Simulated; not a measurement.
Program: an electronic-structure code.

Input:

```yaml
accuracy: low
crystal:
  lattice:
    - [7.118396, 0.0, 0.0]
    - [0.0, 6.2, 0.0]
    - [0.0, 0.0, 18.502163]
  atoms:
    - { symbol: Zr, position: [0.88772423, 0.55647147, 0.17460854] }
    - { symbol: Ti, position: [0.0, 0.0, 0.0540477] }
    - { symbol: Se, position: [0.1835842, 0.67, 0.0965305] }
    - { symbol: Se, position: [0.55177514, 0.33408769, 0.16213201] }
    - { symbol: Se, position: [0.01009389, 0.16159406, 0.18035264] }
    - { symbol: Se, position: [0.6835842, 0.83, 0.0965305] }
    - { symbol: Zr, position: [0.46130639, 0.53149568, 0.30325125] }
    - { symbol: Ti, position: [0.60377432, 0.03595881, 0.24876579] }
    - { symbol: Se, position: [0.82304287, 0.76152593, 0.29510347] }
    - { symbol: Se, position: [0.29045358, 0.48030137, 0.41979476] }
    - { symbol: Se, position: [0.68294707, 0.23117218, 0.355318] }
    - { symbol: Se, position: [0.30935375, 0.87974575, 0.2514692] }
    - { symbol: Se, position: [0.15659501, 0.35054278, 0.30991662] }
basis:
  ecutwfc: 420.0
kpoints:
  mp_grid: { grid: [2, 2, 1] }
hamiltonian:
  xc: pbe
scf:
  occupations: { method: fermi_dirac, width: 0.05 }
  lower_state_search: "off"
  max_iter: 84
md:
  timestep: 3
  n_steps: 25
  ensemble: nvt_langevin
  temperature: 1350.0
  initial_velocities: maxwell_boltzmann
  seed: 978572
  friction: 0.02
  constraints: [{ sites: [1, 2, 5] }]
  dt: 0.5
```

Launched with:

```bash
$ dft run input.yaml --threads 2 --pin off --max-ram 5120MiB --backend cpu --events-out ev --progress --plain --runs-dir out
```

Does this input run?

The program refused the input.

```
Error: YAML parse error: error: line 40 column 3: unknown field `dt`, expected one of timestep, n_steps, ensemble, temperature, temperature_schedule, friction, pressure, stress_2d, fix_cell, beads, quantum_up_to, nose_hoover, initial_velocities, initial_site_velocities, seed, constraints, density_extrapolation, masses
  --> <input>:40:3
   |
38 |   friction: 0.02
39 |   constraints: [{ sites: [1, 2, 5] }]
40 |   dt: 0.5
   |   ^ unknown field `dt`, expected one of timestep, n_steps, ensemble, temperature, temperature_schedule, friction, pressure, stress_2d, fix_cell, beads, quantum_up_to, nose_hoover, initial_velocities, initial_site_velocities, seed, constraints, density_extrapolation, masses
41 | checkpoint: { write: ck, compress: false, write_wavefunctions: fals…
```

Time and hardware: the PBE dynamics run behind this (13 atoms in its input) lasted 0.02 s of wall time on 2 threads of Arm Neoverse V2. The host was shared, and the program was a development build.
